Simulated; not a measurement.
# AlAg3: a trial structure relaxed, part 2 of 2

Aim: relax AlAg3 from this start, structure listed in a database for this formula (R3, No. 146), and see where it ends.

DFT PBE, scalar-relativistic, plane waves, PAW.

## (4) Changing settings: mp_grid.grid [9, 9, 9]

The input, input.yaml:

```yaml
crystal:
  lattice:
    - [4.9718273029, 2.8704858317, 4.0295227881]
    - [-4.9718273029, 2.8704858317, 4.0295227881]
    - [0.0, -5.7409716634, 4.0295227881]
  atoms:
    - { symbol: Al, position: [0.6905506263, 0.6905506263, 0.6905506263] }
    - { symbol: Al, position: [0.3174308561, 0.1933221236, 0.8033582081] }
    - { symbol: Al, position: [0.8033582081, 0.3174308561, 0.1933221236] }
    - { symbol: Al, position: [0.1933221236, 0.8033582081, 0.3174308561] }
    - { symbol: Al, position: [0.0584242519, 0.0584242519, 0.0584242519] }
    - { symbol: Ag, position: [0.1996446219, 0.4496929153, 0.128354946] }
    - { symbol: Ag, position: [0.128354946, 0.1996446219, 0.4496929153] }
    - { symbol: Ag, position: [0.4496929153, 0.128354946, 0.1996446219] }
    - { symbol: Ag, position: [0.8016716856, 0.961072213, 0.3595202357] }
    - { symbol: Ag, position: [0.8823470865, 0.7011007075, 0.0395621439] }
    - { symbol: Ag, position: [0.544513606, 0.630212139, 0.2983476491] }
    - { symbol: Ag, position: [0.2983476491, 0.544513606, 0.630212139] }
    - { symbol: Ag, position: [0.3595202357, 0.8016716856, 0.961072213] }
    - { symbol: Ag, position: [0.0395621439, 0.8823470865, 0.7011007075] }
    - { symbol: Ag, position: [0.7011007075, 0.0395621439, 0.8823470865] }
    - { symbol: Ag, position: [0.630212139, 0.2983476491, 0.544513606] }
    - { symbol: Ag, position: [0.961072213, 0.3595202357, 0.8016716856] }
    - { symbol: Ag, position: [0.9350878361, 0.5662792661, 0.4395089023] }
    - { symbol: Ag, position: [0.4395089023, 0.9350878361, 0.5662792661] }
    - { symbol: Ag, position: [0.5662792661, 0.4395089023, 0.9350878361] }
basis:
  ecutwfc: 420
kpoints:
  mp_grid: { grid: [9, 9, 9] }
hamiltonian:
  xc: pbe
scf:
  occupations: { method: gaussian, width: 0.1 }
output:
  forces: true
  eigenvalues: true
  stress: true
```

On the command line:

```sh
> dft run input.yaml --threads 8 --pin off --max-ram 20480MiB --backend cpu --events-out ev --progress --plain --runs-dir out
```

Standard output (excerpt; [...] marks lines left out):

```text
Warning: RAYON_NUM_THREADS=8 ignored (pool sized by the plan → 8); use --threads N
[...]
Pseudopotentials: kind: paw
Pseudopotential: Al, paw, valence charge 3, recommended cutoff 420 eV (normal), Al.paw
Pseudopotential: Ag, paw, valence charge 19, recommended cutoff 420 eV (normal), Ag.paw
Functional definition: PBE
[...]
Crystal: 20 atoms, lattice volume = 345.045 Å³
Basis set: ecut = 420 eV, 6721 PW (Γ), exchange–correlation on 96×96×96 points (8 copies of the dense FFT grid, shifted against one another)
Bands: 180, of which v1, the nominal top of the filled ones, is band 150 counted from 1 (149 counted from 0)
Symmetry: 3 space group operations
Space group: R3 (ITA 146), of the structure as read, at distance tolerance 7.0e-5 Å
k-points: 125 of 729 (time reversal used)
[...]
SCF converged after 8 iterations
Free energy (F): -116547.515750 eV
[...]
E sigma→0 (E₀):  -116547.508416 eV
Entropy (-TS):   -0.014667 eV (-0.733 meV/atom)
Fermi energy:    14.963656 eV
[...]
--- Forces (eV/Å), atoms counted from 1 ---
  atom   1  Al     0.00000000     0.00000000     0.00079211
  atom   2  Al     0.00805499    -0.00473340    -0.00422878
  atom   3  Al     0.00007175     0.00934253    -0.00422878
  atom   4  Al    -0.00812674    -0.00460913    -0.00422878
  atom   5  Al     0.00000000     0.00000000     0.00788515
  atom   6  Ag    -0.00390993    -0.00260797    -0.00099993
  atom   7  Ag     0.00421353    -0.00208212    -0.00099993
  atom   8  Ag    -0.00030360     0.00469008    -0.00099993
[...]
--- Stress (GPa, compression-positive) ---
       -0.034145       0.000000      -0.000000
       -0.000000      -0.034145      -0.000000
       -0.000000      -0.000000       0.012665
  P = ⅓ Tr σ = -0.0185 GPa (-0.185 kbar)
--- Band table (eV; the first three rows and the last of 125) ---
[...]
```

It took 2.2 min on 8 threads of Arm Neoverse V1, shared host; peak memory 5.9 GiB.

```tsv
run	ending	energy change	pressure (GPa)	gap (eV)	force (eV/Å)	cycles	time
step 3	converged	0	0.0	0.00	0.00	-	4 min
variant	converged	-1.9 meV/atom	0.0	0.00	0.01	8	2.2 min
```

Changing the k-point mesh moves the energy by -1.9 meV/atom. The energy is not variational in the mesh, so the sign tells nothing.

## (5) Results

This closing draws on all 2 parts. Changes of volume or cell count from the first structure of part 1.

Formation energies count from the elements, computed with the same settings in runs not shown here.

| quantity | value |
| --- | --- |
| cell (conventional) | a = 9.944 Å, b = 9.944 Å, c = 12.089 Å, α = 90.00°, β = 90.00°, γ = 120.00° |
| space group | R3 (No. 146) |
| volume | 17.25 Å³/atom |
| gap on the mesh | none (metal) |
| formation energy from the elements | -0.084 eV/atom |

The space group stayed R3, and from the first guess the volume went from 16.76 to 17.25 Å³/atom. With -0.08 eV/atom it lies under the elements, which doesn't yet make it stable against other compounds of them.
